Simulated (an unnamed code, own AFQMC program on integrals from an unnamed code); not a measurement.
# PdSiH3+ (singlet): quantum Monte Carlo beside coupled cluster, def2-SVP

How near does AFQMC come to the top of the ladder for PdSiH3+ (singlet)?

Program: unnamed code, Gaussian basis, and an in-house AFQMC program on its integrals; all values are calculated. Level of theory: def2-SVP, frozen cores. These are calculated values, not measurements.

The runs, in order: PBE (unrestricted); CCSD(T) on RHF; r2SCAN (unrestricted); PBE0 (unrestricted); CCSDT(Q) on RHF; B3LYP (unrestricted); CCSD(T) on RHF; wB97M-V (unrestricted); CCSD(T) on RHF; PBE (unrestricted); B2PLYP (unrestricted); r2SCAN (unrestricted); PBE0 (unrestricted); B3LYP (unrestricted); wB97M-V (unrestricted); B2PLYP (unrestricted); Phaseless AFQMC, CISD trial on RHF; UHF; CCSD(T) on UHF; CCSDT(Q) on UHF.

3 further runs of the same task are left out: 3 that didn't finish.

## 1. The geometry

The geometry is a PBE0/def2-TZVP stationary point (not a proven minimum). No spin-orbit coupling is included. Elements past krypton take def2 core potentials.

5 atoms, charge 1, spin multiplicity 1.

Atoms are counted from 1 here; the program's logs count them from 0.

Bond lengths: Pd1–Si2 2.178 Å, Pd1–H5 1.643 Å, Si2–H3 1.477 Å, Si2–H4 1.477 Å, Si2–H5 1.719 Å. Angles: Si2–Pd1–H5 51.2°, Pd1–Si2–H3 122.5°, Pd1–Si2–H4 122.5°, Pd1–Si2–H5 48.1°, H3–Si2–H4 113.8°, H3–Si2–H5 115.7°, H4–Si2–H5 115.7°, Pd1–H5–Si2 80.7°.

## 2. PBE (unrestricted)

in.yaml

```yaml
crystal:
  periodic: [false, false, false]
  atoms:
    - {symbol: Pd, position_ang: [-0.008441, 0.000000, 0.495778]}
    - {symbol: Si, position_ang: [-0.002884, 0.000000, -1.681844]}
    - {symbol: H, position_ang: [-0.151027, -1.237209, -2.475232]}
    - {symbol: H, position_ang: [-0.151027, 1.237209, -2.475232]}
    - {symbol: H, position_ang: [1.273663, 0.000000, -0.531265]}
basis:
  gaussian: {orbitals: def2-SVP}
total_charge: 1
magnetization: {spin_polarized: true, initial_magnetization: 0}
hamiltonian: {xc: {name: PBE}}
output: {orbitals: {seedname: orbitals}}
```

Run with:

```
> dft run in.yaml --threads 1 --pin off --events-out ev --progress --plain --max-ram 5632MiB --backend cpu
```

The program printed:

```text
Functional definition: PBE
  name "PBE"
  cite "Perdew, Burke & Ernzerhof, Phys. Rev. Lett. 77, 3865 (1996) doi:10.1103/PhysRevLett.77.3865"
  parent pbe
  parameter kappa = 0.804
  parameter beta = 0.06672455060314922
  exchange = pbe_x(kappa = kappa, mu = beta*pi^2/3)
  correlation = pbe_c(beta = beta)
654 factors; their error is unknown
mean field evaluation 1: about -11377.4515 eV, gradient 5.1e1 eV
mean field evaluation 2: about -10911.6886 eV, gradient 2.2e2 eV
mean field evaluation 4: about -11388.9990 eV, gradient 2.3e1 eV
mean field evaluation 8: about -11391.7538 eV, gradient 3.6e-1 eV
mean field evaluation 16: about -11391.7168 eV, gradient 7.1e-5 eV
mean field evaluation 32: about -11391.0227 eV, gradient 2.2e0 eV
mean field -11391.71679652 eV, -418.6378706892 hartree, gradient 1.5e-5 eV, S^2 0.000000; 5 other end points of the search recorded, 0 dependent functions left out
reference -11391.71683934 eV, -418.6378722626 hartree; 17, 17 occupied and 47, 47 virtual orbitals, 654 factors
Total energy: -11391.71683934 eV, -418.6378722626 hartree
```

Wall time 5.5 s (1 thread of AMD EPYC 7R13 (Zen 3), shared host); peak memory 0.69 GiB.

From the report: ⟨S²⟩ of the determinant 0.000 (pure singlet: 0.00).

## 3. CCSD(T) on RHF

Edit in.yaml of step 2 so:

```diff
@@ -11,4 +11,3 @@
 total_charge: 1
-magnetization: {spin_polarized: true, initial_magnetization: 0}
-hamiltonian: {xc: {name: PBE}}
-output: {orbitals: {seedname: orbitals}}
+magnetization: {spin_polarized: false}
+correlation: {method: ccsd_t, electrons: outside_noble_gas, hamiltonian_folder: ham}
```

Run with:

```
> dft run in.yaml --threads 1 --pin off --events-out ev --progress --plain --max-ram 16896MiB --backend cuda --devices 0, --max-vram 18GiB
```

The program printed, shortened:

```text
Functional definition: HF
  name "HF"
  cite "Fock, Z. Phys. 61, 126 (1930) doi:10.1007/BF01340294"
  parent pbe
[...]
652 factors; integrals over basis functions are off by at most 1.3e-3 eV
[...]
mean field -11355.42040654 eV, -417.3040029600 hartree, gradient 3.1e-6 eV, S^2 0.000000; 1 other end points of the search recorded, 0 dependent functions left out; unrestricted orbitals would lower it
9 core orbitals not correlated: weight in the atoms' cores, before any rotation towards them, 1.000 or more for the frozen orbitals, at most 0.000 for the correlated occupied ones
reference -11355.42040654 eV, -417.3040029600 hartree; 8, 8 occupied and 47, 47 virtual orbitals, 652 factors
second order -9.75935904 eV of doubles, -0.00000000 eV of singles
cycle   1  -9.49831053 eV  change    2.6e-1 eV  update   1.1e-1
[...]
cycle  15  -9.92150245 eV  change    6.5e-6 eV  update   8.8e-6
perturbative correction -0.41508699 eV, -0.0152541657 hartree
Total energy: -11365.75699598 eV, -417.6838656156 hartree
```

It took 7 s on 1 × NVIDIA H100 80GB HBM3 with 1 thread of AMD EPYC 7R13 (Zen 3), shared host; peak host memory 0.81 GiB.

From the report: correlation -10.3366 eV; T1 0.021; largest double amplitude 0.05.

This run also writes the integrals to the folder ham.

## 4. r2SCAN (unrestricted)

Edit in.yaml of step 3 so:

```diff
@@ -11,3 +11,3 @@
 total_charge: 1
-magnetization: {spin_polarized: false}
-correlation: {method: ccsd_t, electrons: outside_noble_gas, hamiltonian_folder: ham}
+magnetization: {spin_polarized: true, initial_magnetization: 0}
+hamiltonian: {xc: {name: r2SCAN}}
```

Run with:

```
> dft run in.yaml --threads 1 --pin off --events-out ev --progress --plain --max-ram 5632MiB --backend cpu
```

The program printed:

```text
Functional definition: r2SCAN
  name "r2SCAN"
  cite "Furness, Kaplan, Ning, Perdew & Sun, J. Phys. Chem. Lett. 11, 8208 (2020) doi:10.1021/acs.jpclett.0c02405"
  cite "Furness, Kaplan, Ning, Perdew & Sun, J. Phys. Chem. Lett. 11, 9248 (2020) doi:10.1021/acs.jpclett.0c03077"
  parent r2scan
  parameter k0 = 0.174
  parameter k1 = 0.065
  parameter a1 = 4.9479
  exchange = r2scan_x(k0 = k0, k1 = k1, a1 = a1)
  correlation = r2scan_c
654 factors; their error is unknown
mean field evaluation 1: about -11382.2525 eV, gradient 5.0e1 eV
mean field evaluation 2: about -10935.5782 eV, gradient 2.3e2 eV
mean field evaluation 4: about -11394.6104 eV, gradient 1.6e1 eV
mean field evaluation 8: about -11395.8536 eV, gradient 1.4e-1 eV
mean field evaluation 16: about -11395.8165 eV, gradient 1.7e-4 eV
mean field evaluation 32: about -11394.7106 eV, gradient 7.2e0 eV
mean field -11395.81654064 eV, -418.7885335066 hartree, gradient 3.7e-5 eV, S^2 0.000000; 2 other end points of the search recorded, 0 dependent functions left out
reference -11395.81655679 eV, -418.7885341000 hartree; 17, 17 occupied and 47, 47 virtual orbitals, 654 factors
Total energy: -11395.81655679 eV, -418.7885341000 hartree
```

Wall time 6 s (1 thread of AMD EPYC 7R13 (Zen 3), shared host); peak memory 0.69 GiB.

From the report: ⟨S²⟩ of the determinant 0.000 (pure singlet: 0.00).

## 5. PBE0 (unrestricted)

Edit in.yaml of step 4 so:

```diff
@@ -12,2 +12,3 @@
 magnetization: {spin_polarized: true, initial_magnetization: 0}
-hamiltonian: {xc: {name: r2SCAN}}
+hamiltonian: {xc: {name: PBE0}}
+output: {orbitals: {seedname: orbitals}}
```

Same command.

The program printed:

```text
Functional definition: PBE0
  name "PBE0"
  cite "Adamo & Barone, J. Chem. Phys. 110, 6158 (1999) doi:10.1063/1.478522"
  cite "Perdew, Burke & Ernzerhof, Phys. Rev. Lett. 77, 3865 (1996) doi:10.1103/PhysRevLett.77.3865"
  parent pbe
  parameter a = 0.25
  parameter kappa = 0.804
  parameter beta = 0.06672455060314922
  exchange = (1 - a)*pbe_x(kappa = kappa, mu = beta*pi^2/3) + a*exact_x
  correlation = pbe_c(beta = beta)
652 factors; integrals over basis functions are off by at most 1.3e-3 eV
mean field evaluation 1: about -11378.4045 eV, gradient 4.9e1 eV
mean field evaluation 2: about -10986.5172 eV, gradient 2.5e2 eV
mean field evaluation 4: about -11391.1978 eV, gradient 9.6e0 eV
mean field evaluation 8: about -11391.6588 eV, gradient 1.2e0 eV
mean field evaluation 16: about -11391.6653 eV, gradient 3.7e-4 eV
mean field -11391.66529205 eV, -418.6359779349 hartree, gradient 1.5e-5 eV, S^2 0.000000; 1 other end points of the search recorded, 0 dependent functions left out
reference -11391.66532406 eV, -418.6359791113 hartree; 17, 17 occupied and 47, 47 virtual orbitals, 652 factors
Total energy: -11391.66532406 eV, -418.6359791113 hartree
```

Wall time 2.8 s (1 thread of AMD EPYC 7R13 (Zen 3), shared host); peak memory 0.69 GiB.

From the report: ⟨S²⟩ of the determinant 0.000 (pure singlet: 0.00).

## 6. CCSDT(Q) on RHF

Edit in.yaml of step 5 so:

```diff
@@ -11,4 +11,3 @@
 total_charge: 1
-magnetization: {spin_polarized: true, initial_magnetization: 0}
-hamiltonian: {xc: {name: PBE0}}
-output: {orbitals: {seedname: orbitals}}
+magnetization: {spin_polarized: false}
+correlation: {method: ccsdt_q, electrons: outside_noble_gas}
```

Run with:

```
> dft run in.yaml --threads 1 --pin off --events-out ev --progress --plain --max-ram 16896MiB --backend cuda --devices 0, --max-vram 18GiB
```

The program printed, shortened:

```text
Functional definition: HF
  name "HF"
  cite "Fock, Z. Phys. 61, 126 (1930) doi:10.1007/BF01340294"
  parent pbe
[...]
1140 factors; integrals over basis functions are off by at most 2.1e-7 eV
[...]
mean field -11355.42053148 eV, -417.3040075515 hartree, gradient 3.1e-6 eV, S^2 0.000000; 1 other end points of the search recorded, 0 dependent functions left out; unrestricted orbitals would lower it
9 core orbitals not correlated: weight in the atoms' cores, before any rotation towards them, 1.000 or more for the frozen orbitals, at most 0.000 for the correlated occupied ones
reference -11355.42053148 eV, -417.3040075515 hartree; 8, 8 occupied and 47, 47 virtual orbitals, 1140 factors
second order -9.75940006 eV of doubles, -0.00000000 eV of singles
cycle   1  -9.49831088 eV  change    2.6e-1 eV  update   1.3e-1
[...]
cycle  22  -10.34508235 eV  change    5.9e-7 eV  update   1.5e-6
perturbative correction -0.00326200 eV, -0.0001198764 hartree
Total energy: -11365.76887584 eV, -417.6843021923 hartree
```

It took 9 s on 1 × NVIDIA H100 80GB HBM3 with 1 thread of AMD EPYC 7R13 (Zen 3), shared host; peak host memory 0.82 GiB.

From the report: correlation -10.3483 eV; T1 0.021; largest double amplitude 0.06.

## 7. B3LYP (unrestricted)

Edit in.yaml of step 6 so:

```diff
@@ -11,3 +11,3 @@
 total_charge: 1
-magnetization: {spin_polarized: false}
-correlation: {method: ccsdt_q, electrons: outside_noble_gas}
+magnetization: {spin_polarized: true, initial_magnetization: 0}
+hamiltonian: {xc: {name: B3LYP}}
```

Run with:

```
> dft run in.yaml --threads 1 --pin off --events-out ev --progress --plain --max-ram 5632MiB --backend cpu
```

The program printed, shortened:

```text
Functional definition: B3LYP
  name "B3LYP"
  cite "Stephens, Devlin, Chabalowski & Frisch, J. Phys. Chem. 98, 11623 (1994) doi:10.1021/j100096a001"
  cite "Becke, Phys. Rev. A 38, 3098 (1988) doi:10.1103/PhysRevA.38.3098"
  cite "Lee, Yang & Parr, Phys. Rev. B 37, 785 (1988) doi:10.1103/PhysRevB.37.785"
  cite "Vosko, Wilk & Nusair, Can. J. Phys. 58, 1200 (1980) doi:10.1139/p80-159"
[...]
652 factors; integrals over basis functions are off by at most 1.3e-3 eV
[...]
mean field -11397.17626744 eV, -418.8385025450 hartree, gradient 2.4e-5 eV, S^2 0.000000; 1 other end points of the search recorded, 0 dependent functions left out
reference -11397.17649341 eV, -418.8385108492 hartree; 17, 17 occupied and 47, 47 virtual orbitals, 652 factors
Total energy: -11397.17649341 eV, -418.8385108492 hartree
```

Run time: 2.8 s. Hardware: 1 thread of AMD EPYC 7R13 (Zen 3), shared host; peak memory 0.69 GiB.

From the report: ⟨S²⟩ of the determinant 0.000 (pure singlet: 0.00).

## 8. CCSD(T) on RHF

Edit in.yaml of step 7 so:

```diff
@@ -9,5 +9,5 @@
 basis:
-  gaussian: {orbitals: def2-SVP}
+  gaussian: {orbitals: def2-TZVPP}
 total_charge: 1
-magnetization: {spin_polarized: true, initial_magnetization: 0}
-hamiltonian: {xc: {name: B3LYP}}
+magnetization: {spin_polarized: false}
+correlation: {method: ccsd_t, electrons: outside_noble_gas}
```

Run with:

```
> dft run in.yaml --threads 1 --pin off --events-out ev --progress --plain --max-ram 16896MiB --backend cuda --devices 0, --max-vram 18GiB
```

The program printed, shortened:

```text
Functional definition: HF
  name "HF"
  cite "Fock, Z. Phys. 61, 126 (1930) doi:10.1007/BF01340294"
  parent pbe
[...]
872 factors; integrals over basis functions are off by at most 1.5e-3 eV
[...]
mean field -11359.20083170 eV, -417.4429310221 hartree, gradient 2.2e-6 eV, S^2 0.000000; 1 other end points of the search recorded, 0 dependent functions left out; unrestricted orbitals would lower it
9 core orbitals not correlated: weight in the atoms' cores, before any rotation towards them, 1.000 or more for the frozen orbitals, at most 0.000 for the correlated occupied ones
reference -11359.20083170 eV, -417.4429310221 hartree; 8, 8 occupied and 123, 123 virtual orbitals, 872 factors
second order -14.16807236 eV of doubles, -0.00000000 eV of singles
cycle   1  -13.07856677 eV  change     1.1e0 eV  update   1.2e-1
[...]
cycle  15  -13.64469652 eV  change    3.9e-6 eV  update   7.9e-6
perturbative correction -0.67015848 eV, -0.0246278700 hartree
Total energy: -11373.51568670 eV, -417.9689922405 hartree
```

Wall time 6.5 s (1 × NVIDIA H100 80GB HBM3 with 1 thread of AMD EPYC 7R13 (Zen 3), shared host); peak host memory 0.83 GiB.

From the report: correlation -14.3149 eV; T1 0.020; largest double amplitude 0.04.

## 9. wB97M-V (unrestricted)

Edit in.yaml of step 8 so:

```diff
@@ -9,5 +9,6 @@
 basis:
-  gaussian: {orbitals: def2-TZVPP}
+  gaussian: {orbitals: def2-SVP}
 total_charge: 1
-magnetization: {spin_polarized: false}
-correlation: {method: ccsd_t, electrons: outside_noble_gas}
+magnetization: {spin_polarized: true, initial_magnetization: 0}
+hamiltonian: {xc: {name: wB97M-V}}
+output: {orbitals: {seedname: orbitals}}
```

Run with:

```
> dft run in.yaml --threads 1 --pin off --events-out ev --progress --plain --max-ram 5632MiB --backend cpu
```

The program printed, shortened:

```text
Functional definition: wB97M-V
  name "wB97M-V"
  cite "Mardirossian & Head-Gordon, J. Chem. Phys. 144, 214110 (2016) doi:10.1063/1.4952647"
  cite "Becke, J. Chem. Phys. 107, 8554 (1997) doi:10.1063/1.475007"
  cite "Vydrov & Van Voorhis, J. Chem. Phys. 133, 244103 (2010) doi:10.1063/1.3521275"
  # Of w^i u^j: cxij and so on, Table III.
[...]
  gx(w, u) = 1 - cx + cx01*u + cx10*w
  gss(w, u) = css00 + css04*u^4 + css10*w + css20*w^2 + css43*w^4*u^3
  gos(w, u) = cos00 + cos10*w + (cos20 + cos21*u)*w^2 + (cos60 + cos61*u)*w^6
[...]
      + integral(e_c_pw_mod_opposite_spin*gos(b97_w_opposite, b97_u_opposite)) + vv10(b, c)
652 factors; integrals over basis functions are off by at most 1.3e-3 eV
210 factors; integrals over basis functions are off by at most 3.0e-5 eV
[...]
mean field -11392.39723440 eV, -418.6628763202 hartree, gradient 3.6e-5 eV, S^2 0.000000; 1 other end points of the search recorded, 0 dependent functions left out
reference -11392.39728746 eV, -418.6628782700 hartree; 17, 17 occupied and 47, 47 virtual orbitals, 652 factors
Total energy: -11392.39728746 eV, -418.6628782700 hartree
```

Wall time 12 s (1 thread of AMD EPYC 7R13 (Zen 3), shared host); peak memory 0.69 GiB.

From the report: ⟨S²⟩ of the determinant 0.000 (pure singlet: 0.00).

## 10. CCSD(T) on RHF

Edit in.yaml of step 9 so:

```diff
@@ -9,6 +9,5 @@
 basis:
-  gaussian: {orbitals: def2-SVP}
+  gaussian: {orbitals: "def2-QZVPP.json"}
 total_charge: 1
-magnetization: {spin_polarized: true, initial_magnetization: 0}
-hamiltonian: {xc: {name: wB97M-V}}
-output: {orbitals: {seedname: orbitals}}
+magnetization: {spin_polarized: false}
+correlation: {method: ccsd_t, electrons: outside_noble_gas}
```

Run with:

```
> dft run in.yaml --threads 1 --pin off --events-out ev --progress --plain --max-ram 16896MiB --backend cuda --devices 0, --max-vram 18GiB
```

The program printed, shortened:

```text
Functional definition: HF
  name "HF"
  cite "Fock, Z. Phys. 61, 126 (1930) doi:10.1007/BF01340294"
  parent pbe
[...]
1531 factors; integrals over basis functions are off by at most 8.0e-4 eV
[...]
mean field -11359.50603646 eV, -417.4541470900 hartree, gradient 1.3e-6 eV, S^2 0.000000; 0 other end points of the search recorded, 0 dependent functions left out; unrestricted orbitals would lower it
9 core orbitals not correlated: weight in the atoms' cores, before any rotation towards them, 1.000 or more for the frozen orbitals, at most 0.000 for the correlated occupied ones
reference -11359.50603646 eV, -417.4541470900 hartree; 8, 8 occupied and 231, 231 virtual orbitals, 1531 factors
second order -15.17878112 eV of doubles, -0.00000000 eV of singles
cycle   1  -13.83681878 eV  change     1.3e0 eV  update   1.2e-1
[...]
cycle  15  -14.44943179 eV  change   -2.4e-6 eV  update   8.3e-6
perturbative correction -0.80050055 eV, -0.0294178525 hartree
Total energy: -11374.75596879 eV, -418.0145717665 hartree
```

Wall time 7.5 s (1 × NVIDIA H100 80GB HBM3 with 1 thread of AMD EPYC 7R13 (Zen 3), shared host); peak host memory 0.83 GiB.

From the report: correlation -15.2499 eV; T1 0.020; largest double amplitude 0.04.

## 11. PBE (unrestricted)

Edit in.yaml of step 10 so:

```diff
@@ -9,5 +9,6 @@
 basis:
-  gaussian: {orbitals: "def2-QZVPP.json"}
+  gaussian: {orbitals: def2-TZVP}
 total_charge: 1
-magnetization: {spin_polarized: false}
-correlation: {method: ccsd_t, electrons: outside_noble_gas}
+magnetization: {spin_polarized: true, initial_magnetization: 0}
+hamiltonian: {xc: {name: PBE}}
+output: {orbitals: {seedname: orbitals}}
```

Run with:

```
> dft run in.yaml --threads 1 --pin off --events-out ev --progress --plain --max-ram 5632MiB --backend cpu
```

The program printed:

```text
Functional definition: PBE
  name "PBE"
  cite "Perdew, Burke & Ernzerhof, Phys. Rev. Lett. 77, 3865 (1996) doi:10.1103/PhysRevLett.77.3865"
  parent pbe
  parameter kappa = 0.804
  parameter beta = 0.06672455060314922
  exchange = pbe_x(kappa = kappa, mu = beta*pi^2/3)
  correlation = pbe_c(beta = beta)
743 factors; their error is unknown
mean field evaluation 1: about -11379.2566 eV, gradient 7.0e1 eV
mean field evaluation 2: about -10903.8450 eV, gradient 2.4e2 eV
mean field evaluation 4: about -11390.9934 eV, gradient 3.3e1 eV
mean field evaluation 8: about -11395.5372 eV, gradient 5.3e-1 eV
mean field evaluation 16: about -11395.5282 eV, gradient 2.5e-5 eV
mean field evaluation 32: about -11393.9225 eV, gradient 3.3e0 eV
mean field -11395.52817390 eV, -418.7779362244 hartree, gradient 2.5e-5 eV, S^2 0.000000; 2 other end points of the search recorded, 0 dependent functions left out
reference -11395.52821564 eV, -418.7779377581 hartree; 17, 17 occupied and 78, 78 virtual orbitals, 743 factors
Total energy: -11395.52821564 eV, -418.7779377581 hartree
```

It took 3.8 s on 1 thread of AMD EPYC 7R13 (Zen 3), shared host; peak memory 0.69 GiB.

From the report: ⟨S²⟩ of the determinant 0.000 (pure singlet: 0.00).

## 12. B2PLYP (unrestricted)

Edit in.yaml of step 11 so:

```diff
@@ -9,6 +9,6 @@
 basis:
-  gaussian: {orbitals: def2-TZVP}
+  gaussian: {orbitals: def2-SVP}
 total_charge: 1
 magnetization: {spin_polarized: true, initial_magnetization: 0}
-hamiltonian: {xc: {name: PBE}}
-output: {orbitals: {seedname: orbitals}}
+hamiltonian: {xc: {name: B2PLYP}}
+correlation: {electrons: outside_noble_gas}
```

The command is unchanged.

The program printed, shortened:

```text
Functional definition: B2PLYP
  name "B2PLYP"
  cite "Grimme, J. Chem. Phys. 124, 034108 (2006) doi:10.1063/1.2148954"
  cite "Becke, Phys. Rev. A 38, 3098 (1988) doi:10.1103/PhysRevA.38.3098"
  cite "Lee, Yang & Parr, Phys. Rev. B 37, 785 (1988) doi:10.1103/PhysRevB.37.785"
[...]
652 factors; integrals over basis functions are off by at most 1.3e-3 eV
[...]
mean field -11382.60386115 eV, -418.3029764912 hartree, gradient 3.3e-6 eV, S^2 0.000000; 2 other end points of the search recorded, 0 dependent functions left out
9 core orbitals not correlated: weight in the atoms' cores, before any rotation towards them, 1.000 or more for the frozen orbitals, at most 0.000 for the correlated occupied ones
reference -11382.60400322 eV, -418.3029817123 hartree; 8, 8 occupied and 47, 47 virtual orbitals, 652 factors
second order -12.07894288 eV of doubles, -0.00000000 eV of singles
Total energy: -11385.86531780 eV, -418.4228328125 hartree
```

It took 5.5 s on 1 thread of AMD EPYC 7R13 (Zen 3), shared host; peak memory 0.69 GiB.

From the report: ⟨S²⟩ of the determinant 0.000 (pure singlet: 0.00).

## 13. r2SCAN (unrestricted)

Edit in.yaml of step 12 so:

```diff
@@ -9,6 +9,5 @@
 basis:
-  gaussian: {orbitals: def2-SVP}
+  gaussian: {orbitals: def2-TZVP}
 total_charge: 1
 magnetization: {spin_polarized: true, initial_magnetization: 0}
-hamiltonian: {xc: {name: B2PLYP}}
-correlation: {electrons: outside_noble_gas}
+hamiltonian: {xc: {name: r2SCAN}}
```

Same command.

The program printed:

```text
Functional definition: r2SCAN
  name "r2SCAN"
  cite "Furness, Kaplan, Ning, Perdew & Sun, J. Phys. Chem. Lett. 11, 8208 (2020) doi:10.1021/acs.jpclett.0c02405"
  cite "Furness, Kaplan, Ning, Perdew & Sun, J. Phys. Chem. Lett. 11, 9248 (2020) doi:10.1021/acs.jpclett.0c03077"
  parent r2scan
  parameter k0 = 0.174
  parameter k1 = 0.065
  parameter a1 = 4.9479
  exchange = r2scan_x(k0 = k0, k1 = k1, a1 = a1)
  correlation = r2scan_c
743 factors; their error is unknown
mean field evaluation 1: about -11383.7213 eV, gradient 7.0e1 eV
mean field evaluation 2: about -10923.8257 eV, gradient 2.4e2 eV
mean field evaluation 4: about -11395.8404 eV, gradient 3.0e1 eV
mean field evaluation 8: about -11399.5476 eV, gradient 3.5e-1 eV
mean field evaluation 16: about -11399.5393 eV, gradient 4.2e-5 eV
mean field evaluation 32: about -11398.4825 eV, gradient 7.9e0 eV
mean field -11399.53934160 eV, -418.9253439185 hartree, gradient 3.3e-6 eV, S^2 0.000000; 2 other end points of the search recorded, 0 dependent functions left out
reference -11399.53935630 eV, -418.9253444587 hartree; 17, 17 occupied and 78, 78 virtual orbitals, 743 factors
Total energy: -11399.53935630 eV, -418.9253444587 hartree
```

Wall time 8.5 s (1 thread of AMD EPYC 7R13 (Zen 3), shared host); peak memory 0.69 GiB.

From the report: ⟨S²⟩ of the determinant 0.000 (pure singlet: 0.00).

(Part 1 of 2 ends here.)
